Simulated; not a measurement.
# C₂H₆CdClN: a spread of methods and bases, part 2 of 2

Gaussian basis; the settings change from run to run.

## Step 7: wB97X/def2-TZVP

Set apart from the defaults: density fitting with def2-universal-jkfit, relativity set to none, the search for lower states set to light.

Input file in.yaml:

```yaml
crystal:
  periodic: [false, false, false]
  atoms:
    - {symbol: C, position_ang: [-1.180590, 0.413916, -0.511193]}
    - {symbol: N, position_ang: [-0.070426, 0.043974, 0.331923]}
    - {symbol: C, position_ang: [0.342007, -1.318349, 0.099237]}
    - {symbol: Cd, position_ang: [1.328385, 1.419942, 0.747513]}
    - {symbol: Cl, position_ang: [2.835624, 2.983407, 1.424669]}
    - {symbol: H, position_ang: [-0.965777, 0.350460, -1.591556]}
    - {symbol: H, position_ang: [-1.519468, 1.431006, -0.297332]}
    - {symbol: H, position_ang: [-2.031902, -0.256527, -0.318537]}
    - {symbol: H, position_ang: [0.675852, -1.517232, -0.933403]}
    - {symbol: H, position_ang: [-0.500093, -1.999272, 0.295588]}
    - {symbol: H, position_ang: [1.151989, -1.608325, 0.773690]}
basis:
  gaussian: {orbitals: def2-TZVP, fitting: {mean_field: def2-universal-jkfit}}
hamiltonian: {xc: {name: wB97X}, pseudopotentials: {relativity: none}}
scf: {lower_state_search: light}
output: {forces: true}
```

Run with:

```sh
dft run in.yaml --threads 4 --pin off --events-out ev --progress --plain --max-ram 11315MiB
```

Log, shortened:

```text
Functional definition: wB97X
  name "wB97X"
  cite "Chai & Head-Gordon, J. Chem. Phys. 128, 084106 (2008) doi:10.1063/1.2834918"
  cite "Becke, J. Chem. Phys. 107, 8554 (1997) doi:10.1063/1.475007"
[...]
  # The coefficients of nought are those of the uniform gas.
[...]
      + exact_x_lr(omega)
[...]
      + integral(e_c_pw_opposite_spin*poly(b97_u_opposite, 1, cos1, cos2, cos3, cos4))
718 factors; integrals over basis functions are off by at most 5.2e-1 eV
718 factors; integrals over basis functions are off by at most 1.5e-6 eV
[...]
mean field -20751.89993759 eV, -762.6182565636 hartree, gradient 8.8e-5 eV, S^2 0.000000; 0 other end points of the search recorded, 0 dependent functions left out
[...]
reference -20751.89989847 eV, -762.6182551259 hartree; 31, 31 occupied and 175, 175 virtual orbitals, 718 factors
Total energy: -20751.89989847 eV, -762.6182551259 hartree
[...]
Atom 1 at    -0.070426     0.043974     0.331923 Å, force     0.202130     0.177410    -0.000651 eV/Å
Atom 2 at     0.342007    -1.318349     0.099237 Å, force    -0.016305    -0.216866     0.008767 eV/Å
Atom 3 at     1.328385     1.419942     0.747513 Å, force    -0.002431     0.022660     0.070383 eV/Å
Atom 4 at     2.835624     2.983407     1.424669 Å, force    -0.028464    -0.035366    -0.029349 eV/Å
Atom 5 at    -0.965777     0.350460    -1.591556 Å, force     0.017113    -0.004493     0.041342 eV/Å
Atom 6 at    -1.519468     1.431006    -0.297332 Å, force     0.005313    -0.021718    -0.007639 eV/Å
Atom 7 at    -2.031902    -0.256527    -0.318537 Å, force     0.019945     0.033616    -0.017854 eV/Å
Atom 8 at     0.675852    -1.517232    -0.933403 Å, force    -0.014466     0.031445     0.028641 eV/Å
Atom 9 at    -0.500093    -1.999272     0.295588 Å, force     0.040676     0.010026    -0.009542 eV/Å
Atom 10 at     1.151989    -1.608325     0.773690 Å, force    -0.016606     0.003276    -0.016425 eV/Å
Dipole moment:    -0.283622    -0.337346    -0.249844 e Å
```

Run time: 5.5 s. Hardware: 4 threads of Arm Neoverse V2, shared host; peak memory 0.66 GiB.

Largest force 0.269 eV/Å, dipole 2.43 D.

## Step 8: r2SCANh/def2-mTZVPP

Set apart from the defaults: finite nuclei, D4 dispersion.

Changes to in.yaml since step 7:

```diff
@@ -15,5 +15,4 @@
 basis:
-  gaussian: {orbitals: def2-TZVP, fitting: {mean_field: def2-universal-jkfit}}
-hamiltonian: {xc: {name: wB97X}, pseudopotentials: {relativity: none}}
-scf: {lower_state_search: light}
+  gaussian: {orbitals: def2-mTZVPP, nuclear_model: gaussian}
+hamiltonian: {xc: {name: r2SCANh}, dispersion: d4}
 output: {forces: true}
```

Launched as before.

Log, shortened:

```text
Functional definition: r2SCANh
  name "r2SCANh"
  cite "Bursch, Neugebauer, Ehlert & Grimme, J. Chem. Phys. 156, 134105 (2022) doi:10.1063/5.0086040"
  cite "Furness, Kaplan, Ning, Perdew & Sun, J. Phys. Chem. Lett. 11, 8208 (2020) doi:10.1021/acs.jpclett.0c02405"
  cite "Furness, Kaplan, Ning, Perdew & Sun, J. Phys. Chem. Lett. 11, 9248 (2020) doi:10.1021/acs.jpclett.0c03077"
  parent r2scan
[...]
1476 factors; integrals over basis functions are off by at most 1.0e-3 eV
[...]
mean field -20749.82361529 eV, -762.5419531263 hartree, gradient 4.2e-5 eV, S^2 0.000000; 0 other end points of the search recorded, 0 dependent functions left out
[...]
reference -20749.82362706 eV, -762.5419535590 hartree; 31, 31 occupied and 121, 121 virtual orbitals, 1476 factors
Total energy: -20749.88813798 eV, -762.5443242914 hartree
[...]
Atom 1 at    -0.070426     0.043974     0.331923 Å, force    -0.052691     0.028730     0.213033 eV/Å
Atom 2 at     0.342007    -1.318349     0.099237 Å, force     0.094838    -0.212877    -0.084729 eV/Å
Atom 3 at     1.328385     1.419942     0.747513 Å, force    -0.048550    -0.071654    -0.082219 eV/Å
Atom 4 at     2.835624     2.983407     1.424669 Å, force     0.125113     0.133393     0.066474 eV/Å
Atom 5 at    -0.965777     0.350460    -1.591556 Å, force     0.001460    -0.002042     0.034370 eV/Å
Atom 6 at    -1.519468     1.431006    -0.297332 Å, force     0.021856    -0.029682     0.005711 eV/Å
Atom 7 at    -2.031902    -0.256527    -0.318537 Å, force     0.032697     0.014115     0.011300 eV/Å
Atom 8 at     0.675852    -1.517232    -0.933403 Å, force    -0.012818     0.014214     0.028606 eV/Å
Atom 9 at    -0.500093    -1.999272     0.295588 Å, force     0.015444     0.033740     0.004383 eV/Å
Atom 10 at     1.151989    -1.608325     0.773690 Å, force    -0.025281     0.024002    -0.013186 eV/Å
Dipole moment:    -0.320613    -0.371529    -0.254581 e Å
```

It took 4.2 s on 4 threads of Arm Neoverse V2, shared host.

Largest force 0.248 eV/Å, dipole 2.66 D.

## Step 9: PBE-QIDH/x2c-TZVPPall

Set apart from the defaults: charge -1, multiplicity 2, the search for lower states set to off.

Changes to in.yaml since step 8:

```diff
@@ -15,4 +15,7 @@
 basis:
-  gaussian: {orbitals: def2-mTZVPP, nuclear_model: gaussian}
-hamiltonian: {xc: {name: r2SCANh}, dispersion: d4}
+  gaussian: {orbitals: x2c-TZVPPall}
+total_charge: -1
+magnetization: {spin_polarized: true, initial_magnetization: 1}
+hamiltonian: {xc: {name: PBE-QIDH}}
+scf: {lower_state_search: off}
 output: {forces: true}
```

Same command.

Log, shortened:

```text
Functional definition: PBE-QIDH
  name "PBE-QIDH"
  cite "Brémond, Sancho-García, Pérez-Jiménez & Adamo, J. Chem. Phys. 141, 031101 (2014) doi:10.1063/1.4890314"
  cite "Perdew, Burke & Ernzerhof, Phys. Rev. Lett. 77, 3865 (1996) doi:10.1103/PhysRevLett.77.3865"
[...]
1843 factors; integrals over basis functions are off by at most 9.8e-4 eV
[...]
mean field -168400.96640167 eV, -6188.6213689866 hartree, gradient 4.5e-6 eV, S^2 0.755556; 0 other end points of the search recorded, 0 dependent functions left out
22 core orbitals not correlated: weight in the atoms' cores, before any rotation towards them, 1.000 or more for the frozen orbitals, at most 0.000 for the correlated occupied ones
reference -168400.96641713 eV, -6188.6213695549 hartree; 24, 23 occupied and 252, 253 virtual orbitals, 1843 factors
second order -45.38877461 eV of doubles, -0.00000000 eV of singles
[...]
Atom 2 at     0.342007    -1.318349     0.099237 Å, force    -0.571375     0.443525     0.057913 eV/Å
Atom 3 at     1.328385     1.419942     0.747513 Å, force     0.235022    -0.040047    -0.699592 eV/Å
Atom 4 at     2.835624     2.983407     1.424669 Å, force     1.454993     1.609822     0.938950 eV/Å
Atom 5 at    -0.965777     0.350460    -1.591556 Å, force    -0.016443     0.032519     0.000028 eV/Å
Atom 6 at    -1.519468     1.431006    -0.297332 Å, force     0.145348    -0.026071    -0.021227 eV/Å
Atom 7 at    -2.031902    -0.256527    -0.318537 Å, force    -0.117004     0.030043    -0.130908 eV/Å
Atom 8 at     0.675852    -1.517232    -0.933403 Å, force     0.027110    -0.017019     0.017449 eV/Å
Atom 9 at    -0.500093    -1.999272     0.295588 Å, force     0.048901    -0.158708    -0.064393 eV/Å
Atom 10 at     1.151989    -1.608325     0.773690 Å, force     0.009758     0.128252    -0.075586 eV/Å
Dipole moment:    -0.431134    -0.395301    -0.046437 e Å
Checks for a lower state left out: starts, cluster_reference, orbital_swaps, neighbouring_geometries, increment
```

Wall time 66 s (4 threads of Arm Neoverse V2, shared host); peak memory 1.7 GiB.

Largest force 2.364 eV/Å, ⟨S²⟩ 0.756.

## Step 10: LC-wPBE/x2c-TZVPPall

Set apart from the defaults: high accuracy.

Changes to in.yaml since step 9:

```diff
@@ -16,6 +16,3 @@
   gaussian: {orbitals: x2c-TZVPPall}
-total_charge: -1
-magnetization: {spin_polarized: true, initial_magnetization: 1}
-hamiltonian: {xc: {name: PBE-QIDH}}
-scf: {lower_state_search: off}
-output: {forces: true}
+hamiltonian: {xc: {name: LC-wPBE}}
+accuracy: high
```

Launched as before.

Log, shortened:

```text
Functional definition: LC-wPBE
  name "LC-wPBE"
  cite "Vydrov & Scuseria, J. Chem. Phys. 125, 234109 (2006) doi:10.1063/1.2409292"
  cite "Heyd & Scuseria, J. Chem. Phys. 120, 7274 (2004) doi:10.1063/1.1668634"
  cite "Ernzerhof & Perdew, J. Chem. Phys. 109, 3313 (1998) doi:10.1063/1.476928"
  cite "Perdew, Burke & Ernzerhof, Phys. Rev. Lett. 77, 3865 (1996) doi:10.1103/PhysRevLett.77.3865"
  parent pbe
[...]
5056 factors; integrals over basis functions are off by at most 1.5e-7 eV
849 factors; integrals over basis functions are off by at most 2.2e-9 eV
[...]
mean field -168431.68715251 eV, -6189.7503357568 hartree, gradient 7.2e-8 eV, S^2 0.000000; 0 other end points of the search recorded, 0 dependent functions left out
reference -168431.68715251 eV, -6189.7503357568 hartree; 45, 45 occupied and 253, 253 virtual orbitals, 5056 factors
Total energy: -168431.68715251 eV, -6189.7503357568 hartree
Relativity: scalar
```

Wall time 20 s (4 threads of Arm Neoverse V2, shared host); peak memory 2.8 GiB.

## Step 11: The runs in one table

| level | charge | multiplicity | geometry | functions | energy (eV) | time |
| --- | --- | --- | --- | --- | --- | --- |
| B2GP-PLYP/def2-mTZVP | 0 | 1 | shaken | 130 | -20732.099 | 1.4 s |
| SVWN5/def2-mTZVP | 0 | 1 | relaxed | 130 | -20671.085 | 0.95 s |
| r2SCAN0/STO-3G | 0 | 1 | relaxed | 57 | -163321.289 | 1.8 s |
| revPBE0/STO-3G | 0 | 1 | relaxed | 57 | -163311.217 | 0.7 s |
| wB97X/def2-mTZVPP | -1 | 2 | relaxed | 152 | -20751.152 | 74 s |
| wB97X/def2-TZVP | 0 | 1 | relaxed | 206 | -20751.900 | 5.5 s |
| r2SCANh/def2-mTZVPP | 0 | 1 | relaxed | 152 | -20749.888 | 4.2 s |
| PBE-QIDH/x2c-TZVPPall | -1 | 2 | relaxed | 298 | -168416.096 | 66 s |
| LC-wPBE/x2c-TZVPPall | 0 | 1 | relaxed | 298 | -168431.687 | 20 s |

## Step 12: Results

The summary covers parts 1 to 2.

| quantity | value |
| --- | --- |
| runs | 9 |
| quickest | revPBE0/STO-3G, 0.7 s |
| slowest | wB97X/def2-mTZVPP, 74 s |
| spread of total energies, same state and geometry | 147760.6 eV |
| dipole, same state and geometry | 2.43 to 2.74 D |

In words: Run time spans a factor of 106, from revPBE0/STO-3G to wB97X/def2-mTZVPP. The jobs differ in tasks and options as well as level. Total energies at one charge and spin differ by 147761 eV between levels, so only differences within one level mean anything. Some of these runs are scalar-relativistic and others not, which shifts the totals of all-electron atoms past neon by several eV an atom and more; core potentials, where a basis has them, take the core out of the total altogether. At the PBE0-D4/def2-TZVP geometry and in the same state, the sound runs without point charges leave forces up to 4.97 eV/Å (r2SCAN0/STO-3G). At that geometry and state the dipole changes by 13 % between the lowest and highest value.
